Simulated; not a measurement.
# BeAsH₂ (doublet): PBE, BLYP, r2SCAN, B97M-V, PBE0, B3LYP, wB97M-V, B2PLYP over vertical spin and charge gaps, def2-QZVPP, part 2 of 3

Gaussian basis; def2-QZVPP, all electrons in the functionals, frozen cores in the correlation of double hybrids and RPA.

## 14. B97M-V, charge 0, doublet

in.yaml

```yaml
crystal:
  periodic: [false, false, false]
  atoms:
    - {symbol: As, position_ang: [-0.030138, 0.000000, 0.229659]}
    - {symbol: Be, position_ang: [0.019414, -0.000001, -1.950829]}
    - {symbol: H, position_ang: [1.033296, -1.095836, 0.185931]}
    - {symbol: H, position_ang: [1.033299, 1.095833, 0.185930]}
basis:
  gaussian: {orbitals: "def2-QZVPP.json"}
magnetization: {spin_polarized: true, initial_magnetization: 1}
hamiltonian: {xc: {name: B97M-V}}
```

Run with:

```console
> dft run in.yaml --threads 1 --pin off --events-out ev --progress --plain --max-ram 2393MiB
```

The log of the run (excerpt; [...] marks lines left out):

```text
Functional definition: B97M-V
  name "B97M-V"
  cite "Mardirossian & Head-Gordon, J. Chem. Phys. 142, 074111 (2015) doi:10.1063/1.4907719"
  cite "Becke, J. Chem. Phys. 107, 8554 (1997) doi:10.1063/1.475007"
  cite "Vydrov & Van Voorhis, J. Chem. Phys. 133, 244103 (2010) doi:10.1063/1.3521275"
  # Of w^i u^j: cxij and so on, Table III.
[...]
  gx(w, u) = cx00 + cx01*u + cx02*u^2 + (cx10 + cx11*u)*w
[...]
  gos(w, u) = cos00 + cos01*u + cos03*u^3 + cos10*w + cos32*w^3*u^2
[...]
      + integral(e_c_pw_mod_opposite_spin*gos(b97_w_opposite, b97_u_opposite)) + vv10(b, c)
783 factors; their error is unknown
[...]
mean field -61264.01668922 eV, -2251.4110870868 hartree, gradient 4.0e-5 eV, S^2 0.751683; 0 other end points of the search recorded, 0 dependent functions left out
reference -61264.01674863 eV, -2251.4110892699 hartree; 20, 19 occupied and 165, 166 virtual orbitals, 783 factors
Total energy: -61264.01674863 eV, -2251.4110892699 hartree
```

It took 20 s on 1 thread of Arm Neoverse V1, shared host; peak memory 0.3 GiB.

From the report: ⟨S²⟩ of the determinant 0.752 (pure doublet: 0.75).

## 15. B97M-V, charge 0, quartet

Changes to in.yaml since step 14:

```diff
@@ -9,3 +9,3 @@
   gaussian: {orbitals: "def2-QZVPP.json"}
-magnetization: {spin_polarized: true, initial_magnetization: 1}
+magnetization: {spin_polarized: true, initial_magnetization: 3}
 hamiltonian: {xc: {name: B97M-V}}
```

The command is unchanged.

The log of the run (excerpt; [...] marks lines left out):

```text
Functional definition: B97M-V
  name "B97M-V"
  cite "Mardirossian & Head-Gordon, J. Chem. Phys. 142, 074111 (2015) doi:10.1063/1.4907719"
  cite "Becke, J. Chem. Phys. 107, 8554 (1997) doi:10.1063/1.475007"
  cite "Vydrov & Van Voorhis, J. Chem. Phys. 133, 244103 (2010) doi:10.1063/1.3521275"
  # Of w^i u^j: cxij and so on, Table III.
[...]
  gx(w, u) = cx00 + cx01*u + cx02*u^2 + (cx10 + cx11*u)*w
[...]
  gos(w, u) = cos00 + cos01*u + cos03*u^3 + cos10*w + cos32*w^3*u^2
[...]
      + integral(e_c_pw_mod_opposite_spin*gos(b97_w_opposite, b97_u_opposite)) + vv10(b, c)
783 factors; their error is unknown
[...]
mean field -61259.71298428 eV, -2251.2529288475 hartree, gradient 7.9e-6 eV, S^2 3.757002; 8 other end points of the search recorded, 0 dependent functions left out
reference -61259.71304607 eV, -2251.2529311180 hartree; 21, 18 occupied and 164, 167 virtual orbitals, 783 factors
Total energy: -61259.71304607 eV, -2251.2529311180 hartree
```

Run time: 71 s. Hardware: 1 thread of Arm Neoverse V1, shared host; peak memory 0.5 GiB.

From the report: ⟨S²⟩ of the determinant 3.757 (pure quartet: 3.75).

From charge 0, doublet: +4.304 eV.

## 16. B97M-V, charge 1, singlet

Changes to in.yaml since step 15:

```diff
@@ -9,3 +9,4 @@
   gaussian: {orbitals: "def2-QZVPP.json"}
-magnetization: {spin_polarized: true, initial_magnetization: 3}
+total_charge: 1
+magnetization: {spin_polarized: true, initial_magnetization: 0}
 hamiltonian: {xc: {name: B97M-V}}
```

Launched as before.

The log of the run (excerpt; [...] marks lines left out):

```text
Functional definition: B97M-V
  name "B97M-V"
  cite "Mardirossian & Head-Gordon, J. Chem. Phys. 142, 074111 (2015) doi:10.1063/1.4907719"
  cite "Becke, J. Chem. Phys. 107, 8554 (1997) doi:10.1063/1.475007"
  cite "Vydrov & Van Voorhis, J. Chem. Phys. 133, 244103 (2010) doi:10.1063/1.3521275"
  # Of w^i u^j: cxij and so on, Table III.
[...]
  gx(w, u) = cx00 + cx01*u + cx02*u^2 + (cx10 + cx11*u)*w
[...]
  gos(w, u) = cos00 + cos01*u + cos03*u^3 + cos10*w + cos32*w^3*u^2
[...]
      + integral(e_c_pw_mod_opposite_spin*gos(b97_w_opposite, b97_u_opposite)) + vv10(b, c)
783 factors; their error is unknown
[...]
mean field -61256.50943109 eV, -2251.1352004393 hartree, gradient 2.3e-5 eV, S^2 0.000000; 1 other end points of the search recorded, 0 dependent functions left out
reference -61256.50949268 eV, -2251.1352027026 hartree; 19, 19 occupied and 166, 166 virtual orbitals, 783 factors
Total energy: -61256.50949268 eV, -2251.1352027026 hartree
```

It took 50 s on 1 thread of Arm Neoverse V1, shared host; peak memory 0.46 GiB.

From the report: ⟨S²⟩ of the determinant 0.000 (pure singlet: 0.00).

From charge 0, doublet: +7.507 eV.

## 17. B97M-V, charge 1, triplet

Changes to in.yaml since step 16:

```diff
@@ -10,3 +10,3 @@
 total_charge: 1
-magnetization: {spin_polarized: true, initial_magnetization: 0}
+magnetization: {spin_polarized: true, initial_magnetization: 2}
 hamiltonian: {xc: {name: B97M-V}}
```

The command is unchanged.

The log of the run (excerpt; [...] marks lines left out):

```text
Functional definition: B97M-V
  name "B97M-V"
  cite "Mardirossian & Head-Gordon, J. Chem. Phys. 142, 074111 (2015) doi:10.1063/1.4907719"
  cite "Becke, J. Chem. Phys. 107, 8554 (1997) doi:10.1063/1.475007"
  cite "Vydrov & Van Voorhis, J. Chem. Phys. 133, 244103 (2010) doi:10.1063/1.3521275"
  # Of w^i u^j: cxij and so on, Table III.
[...]
  gx(w, u) = cx00 + cx01*u + cx02*u^2 + (cx10 + cx11*u)*w
[...]
  gos(w, u) = cos00 + cos01*u + cos03*u^3 + cos10*w + cos32*w^3*u^2
[...]
      + integral(e_c_pw_mod_opposite_spin*gos(b97_w_opposite, b97_u_opposite)) + vv10(b, c)
783 factors; their error is unknown
[...]
mean field -61254.24502209 eV, -2251.0519849432 hartree, gradient 4.8e-5 eV, S^2 2.006378; 2 other end points of the search recorded, 0 dependent functions left out
reference -61254.24509166 eV, -2251.0519875001 hartree; 20, 18 occupied and 165, 167 virtual orbitals, 783 factors
Total energy: -61254.24509166 eV, -2251.0519875001 hartree
```

Run time: 66 s. Hardware: 1 thread of Arm Neoverse V1, shared host; peak memory 0.48 GiB.

From the report: ⟨S²⟩ of the determinant 2.006 (pure triplet: 2.00).

From charge 0, doublet: +9.772 eV.

## 18. PBE0, charge 0, doublet

Changes to in.yaml since step 17:

```diff
@@ -9,4 +9,4 @@
   gaussian: {orbitals: "def2-QZVPP.json"}
-total_charge: 1
-magnetization: {spin_polarized: true, initial_magnetization: 2}
-hamiltonian: {xc: {name: B97M-V}}
+magnetization: {spin_polarized: true, initial_magnetization: 1}
+hamiltonian: {xc: {name: PBE0}}
+output: {orbitals: {seedname: orbitals}}
```

Same command.

The log of the run (excerpt; [...] marks lines left out):

```text
Functional definition: PBE0
  name "PBE0"
  cite "Adamo & Barone, J. Chem. Phys. 110, 6158 (1999) doi:10.1063/1.478522"
  cite "Perdew, Burke & Ernzerhof, Phys. Rev. Lett. 77, 3865 (1996) doi:10.1103/PhysRevLett.77.3865"
  parent pbe
[...]
852 factors; their error is unknown
[...]
mean field -61266.70556403 eV, -2251.5099014134 hartree, gradient 6.6e-5 eV, S^2 0.752340; 0 other end points of the search recorded, 0 dependent functions left out
reference -61266.70559529 eV, -2251.5099025624 hartree; 20, 19 occupied and 165, 166 virtual orbitals, 852 factors
Total energy: -61266.70559529 eV, -2251.5099025624 hartree
```

Wall time 7 s (1 thread of Arm Neoverse V1, shared host); peak memory 0.37 GiB.

From the report: ⟨S²⟩ of the determinant 0.752 (pure doublet: 0.75).

## 19. PBE0, charge 0, quartet

Changes to in.yaml since step 18:

```diff
@@ -9,3 +9,3 @@
   gaussian: {orbitals: "def2-QZVPP.json"}
-magnetization: {spin_polarized: true, initial_magnetization: 1}
+magnetization: {spin_polarized: true, initial_magnetization: 3}
 hamiltonian: {xc: {name: PBE0}}
```

Same command.

The log of the run (excerpt; [...] marks lines left out):

```text
Functional definition: PBE0
  name "PBE0"
  cite "Adamo & Barone, J. Chem. Phys. 110, 6158 (1999) doi:10.1063/1.478522"
  cite "Perdew, Burke & Ernzerhof, Phys. Rev. Lett. 77, 3865 (1996) doi:10.1103/PhysRevLett.77.3865"
  parent pbe
[...]
852 factors; their error is unknown
[...]
mean field -61262.48891280 eV, -2251.3549423389 hartree, gradient 5.2e-6 eV, S^2 3.756482; 1 other end points of the search recorded, 0 dependent functions left out
reference -61262.48894583 eV, -2251.3549435528 hartree; 21, 18 occupied and 164, 167 virtual orbitals, 852 factors
Total energy: -61262.48894583 eV, -2251.3549435528 hartree
```

It took 18 s on 1 thread of Arm Neoverse V1, shared host; peak memory 0.54 GiB.

From the report: ⟨S²⟩ of the determinant 3.756 (pure quartet: 3.75).

From charge 0, doublet: +4.217 eV.

## 20. PBE0, charge 1, singlet

Changes to in.yaml since step 19:

```diff
@@ -9,3 +9,4 @@
   gaussian: {orbitals: "def2-QZVPP.json"}
-magnetization: {spin_polarized: true, initial_magnetization: 3}
+total_charge: 1
+magnetization: {spin_polarized: true, initial_magnetization: 0}
 hamiltonian: {xc: {name: PBE0}}
```

The command is unchanged.

The log of the run (excerpt; [...] marks lines left out):

```text
Functional definition: PBE0
  name "PBE0"
  cite "Adamo & Barone, J. Chem. Phys. 110, 6158 (1999) doi:10.1063/1.478522"
  cite "Perdew, Burke & Ernzerhof, Phys. Rev. Lett. 77, 3865 (1996) doi:10.1103/PhysRevLett.77.3865"
  parent pbe
[...]
852 factors; their error is unknown
[...]
mean field -61258.95558725 eV, -2251.2250950201 hartree, gradient 3.0e-5 eV, S^2 0.000000; 1 other end points of the search recorded, 0 dependent functions left out
reference -61258.95561850 eV, -2251.2250961684 hartree; 19, 19 occupied and 166, 166 virtual orbitals, 852 factors
Total energy: -61258.95561850 eV, -2251.2250961684 hartree
```

Run time: 11 s. Hardware: 1 thread of Arm Neoverse V1, shared host; peak memory 0.37 GiB.

From the report: ⟨S²⟩ of the determinant 0.000 (pure singlet: 0.00).

From charge 0, doublet: +7.750 eV.

## 21. PBE0, charge 1, triplet

Changes to in.yaml since step 20:

```diff
@@ -10,3 +10,3 @@
 total_charge: 1
-magnetization: {spin_polarized: true, initial_magnetization: 0}
+magnetization: {spin_polarized: true, initial_magnetization: 2}
 hamiltonian: {xc: {name: PBE0}}
```

Launched as before.

The log of the run (excerpt; [...] marks lines left out):

```text
Functional definition: PBE0
  name "PBE0"
  cite "Adamo & Barone, J. Chem. Phys. 110, 6158 (1999) doi:10.1063/1.478522"
  cite "Perdew, Burke & Ernzerhof, Phys. Rev. Lett. 77, 3865 (1996) doi:10.1103/PhysRevLett.77.3865"
  parent pbe
[...]
852 factors; their error is unknown
[...]
mean field -61256.91110943 eV, -2251.1499618458 hartree, gradient 4.6e-5 eV, S^2 2.005586; 2 other end points of the search recorded, 0 dependent functions left out
reference -61256.91114575 eV, -2251.1499631807 hartree; 20, 18 occupied and 165, 167 virtual orbitals, 852 factors
Total energy: -61256.91114575 eV, -2251.1499631807 hartree
```

Wall time 10 s (1 thread of Arm Neoverse V1, shared host); peak memory 0.37 GiB.

From the report: ⟨S²⟩ of the determinant 2.006 (pure triplet: 2.00).

From charge 0, doublet: +9.794 eV.

## 22. B3LYP, charge 0, doublet

Changes to in.yaml since step 21:

```diff
@@ -9,5 +9,3 @@
   gaussian: {orbitals: "def2-QZVPP.json"}
-total_charge: 1
-magnetization: {spin_polarized: true, initial_magnetization: 2}
-hamiltonian: {xc: {name: PBE0}}
-output: {orbitals: {seedname: orbitals}}
+magnetization: {spin_polarized: true, initial_magnetization: 1}
+hamiltonian: {xc: {name: B3LYP}}
```

The command is unchanged.

The log of the run (excerpt; [...] marks lines left out):

```text
Functional definition: B3LYP
  name "B3LYP"
  cite "Stephens, Devlin, Chabalowski & Frisch, J. Phys. Chem. 98, 11623 (1994) doi:10.1021/j100096a001"
  cite "Becke, Phys. Rev. A 38, 3098 (1988) doi:10.1103/PhysRevA.38.3098"
  cite "Lee, Yang & Parr, Phys. Rev. B 37, 785 (1988) doi:10.1103/PhysRevB.37.785"
  cite "Vosko, Wilk & Nusair, Can. J. Phys. 58, 1200 (1980) doi:10.1139/p80-159"
[...]
825 factors; their error is unknown
[...]
mean field -61276.31574241 eV, -2251.8630689551 hartree, gradient 3.1e-5 eV, S^2 0.752097; 0 other end points of the search recorded, 0 dependent functions left out
reference -61276.31595922 eV, -2251.8630769225 hartree; 20, 19 occupied and 165, 166 virtual orbitals, 825 factors
Total energy: -61276.31595922 eV, -2251.8630769225 hartree
```

It took 7 s on 1 thread of Arm Neoverse V1, shared host; peak memory 0.36 GiB.

From the report: ⟨S²⟩ of the determinant 0.752 (pure doublet: 0.75).

## 23. B3LYP, charge 0, quartet

Changes to in.yaml since step 22:

```diff
@@ -9,3 +9,3 @@
   gaussian: {orbitals: "def2-QZVPP.json"}
-magnetization: {spin_polarized: true, initial_magnetization: 1}
+magnetization: {spin_polarized: true, initial_magnetization: 3}
 hamiltonian: {xc: {name: B3LYP}}
```

Launched as before.

The log of the run (excerpt; [...] marks lines left out):

```text
Functional definition: B3LYP
  name "B3LYP"
  cite "Stephens, Devlin, Chabalowski & Frisch, J. Phys. Chem. 98, 11623 (1994) doi:10.1021/j100096a001"
  cite "Becke, Phys. Rev. A 38, 3098 (1988) doi:10.1103/PhysRevA.38.3098"
  cite "Lee, Yang & Parr, Phys. Rev. B 37, 785 (1988) doi:10.1103/PhysRevB.37.785"
  cite "Vosko, Wilk & Nusair, Can. J. Phys. 58, 1200 (1980) doi:10.1139/p80-159"
[...]
825 factors; their error is unknown
[...]
mean field -61271.94889574 eV, -2251.7025902997 hartree, gradient 9.4e-6 eV, S^2 3.754469; 6 other end points of the search recorded, 0 dependent functions left out
reference -61271.94911738 eV, -2251.7025984449 hartree; 21, 18 occupied and 164, 167 virtual orbitals, 825 factors
Total energy: -61271.94911738 eV, -2251.7025984449 hartree
```

It took 31 s on 1 thread of Arm Neoverse V1, shared host; peak memory 0.54 GiB.

From the report: ⟨S²⟩ of the determinant 3.754 (pure quartet: 3.75).

From charge 0, doublet: +4.367 eV.

## 24. B3LYP, charge 1, singlet

Changes to in.yaml since step 23:

```diff
@@ -9,3 +9,4 @@
   gaussian: {orbitals: "def2-QZVPP.json"}
-magnetization: {spin_polarized: true, initial_magnetization: 3}
+total_charge: 1
+magnetization: {spin_polarized: true, initial_magnetization: 0}
 hamiltonian: {xc: {name: B3LYP}}
```

The command is unchanged.

The log of the run (excerpt; [...] marks lines left out):

```text
Functional definition: B3LYP
  name "B3LYP"
  cite "Stephens, Devlin, Chabalowski & Frisch, J. Phys. Chem. 98, 11623 (1994) doi:10.1021/j100096a001"
  cite "Becke, Phys. Rev. A 38, 3098 (1988) doi:10.1103/PhysRevA.38.3098"
  cite "Lee, Yang & Parr, Phys. Rev. B 37, 785 (1988) doi:10.1103/PhysRevB.37.785"
  cite "Vosko, Wilk & Nusair, Can. J. Phys. 58, 1200 (1980) doi:10.1139/p80-159"
[...]
825 factors; their error is unknown
[...]
mean field -61268.58791972 eV, -2251.5790767094 hartree, gradient 4.2e-5 eV, S^2 0.000000; 1 other end points of the search recorded, 0 dependent functions left out
reference -61268.58814437 eV, -2251.5790849650 hartree; 19, 19 occupied and 166, 166 virtual orbitals, 825 factors
Total energy: -61268.58814437 eV, -2251.5790849650 hartree
```

Wall time 10 s (1 thread of Arm Neoverse V1, shared host); peak memory 0.37 GiB.

From the report: ⟨S²⟩ of the determinant 0.000 (pure singlet: 0.00).

From charge 0, doublet: +7.728 eV.

## 25. B3LYP, charge 1, triplet

Changes to in.yaml since step 24:

```diff
@@ -10,3 +10,3 @@
 total_charge: 1
-magnetization: {spin_polarized: true, initial_magnetization: 0}
+magnetization: {spin_polarized: true, initial_magnetization: 2}
 hamiltonian: {xc: {name: B3LYP}}
```

Same command.

The log of the run (excerpt; [...] marks lines left out):

```text
Functional definition: B3LYP
  name "B3LYP"
  cite "Stephens, Devlin, Chabalowski & Frisch, J. Phys. Chem. 98, 11623 (1994) doi:10.1021/j100096a001"
  cite "Becke, Phys. Rev. A 38, 3098 (1988) doi:10.1103/PhysRevA.38.3098"
  cite "Lee, Yang & Parr, Phys. Rev. B 37, 785 (1988) doi:10.1103/PhysRevB.37.785"
  cite "Vosko, Wilk & Nusair, Can. J. Phys. 58, 1200 (1980) doi:10.1139/p80-159"
[...]
825 factors; their error is unknown
[...]
mean field -61266.44295713 eV, -2251.5002507881 hartree, gradient 5.1e-5 eV, S^2 2.003708; 2 other end points of the search recorded, 0 dependent functions left out
reference -61266.44318489 eV, -2251.5002591581 hartree; 20, 18 occupied and 165, 167 virtual orbitals, 825 factors
Total energy: -61266.44318489 eV, -2251.5002591581 hartree
```

Wall time 10 s (1 thread of Arm Neoverse V1, shared host); peak memory 0.37 GiB.

From the report: ⟨S²⟩ of the determinant 2.004 (pure triplet: 2.00).

From charge 0, doublet: +9.873 eV.

(Part 2 of 3 ends here.)
